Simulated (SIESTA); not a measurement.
The system is HfB.

```
Hf B
1.0
     0.00000    2.31000    2.31000
     2.31000    0.00000    2.31000
     2.31000    2.31000    0.00000
Hf B
1 1
Direct
  0.50000 0.50000 0.50000
  0.00000 0.00000 0.00000
```

Base run:

```yaml
Program: SIESTA 5.4.2
Functional: PBE
Potentials_or_basis: PseudoDojo 0.4 standard (PBE files)
Basis: DZP (energy shift 0.003 Ry; two zetas on semicore shells)
Grid_cutoff: 800 Ry
Energy_shift: 0.003 Ry
k_mesh: 10 × 10 × 10
Occupations: fermi-dirac, width 0.05 eV
Spin: no spin polarisation
Hubbard_terms: Hf d U = 2 eV
```

Its results: band gap on the k mesh none (metal or under the smearing width); pressure 36.4 GPa.

**Question.** After a change of settings the same cell gave: band gap on the k mesh none (metal or under the smearing width); pressure 49.2 GPa. Which change was it?
A. hubbard terms from Hf d U = 2 eV to Hf d U = 8 eV
B. hubbard terms from Hf d U = 2 eV to Hf d U = 6 eV
C. hubbard terms from Hf d U = 2 eV to none

**Answer.** B.

Caveats: the pressure on the cell as given is tens of GPa; short orbitals over semicore shells can move pressures by several GPa; spin-orbit coupling is left out, which moves the levels of the heavy elements; the basis of atomic orbitals isn't converged, which shifts pressures, moduli and gaps; U without spin polarisation on a metal has little footing; the U is typed as a test and isn't derived for this compound.

Wall time of the runs with 2 atoms in the input: PBE band structure, 78 s; PBE+U band structure (4 runs), 5 to 16 min each. They ran on one thread of Intel Xeon 6975P-C (Granite Rapids). This isn't a like-for-like benchmark. The hosts were shared with other jobs, which can slow a run.
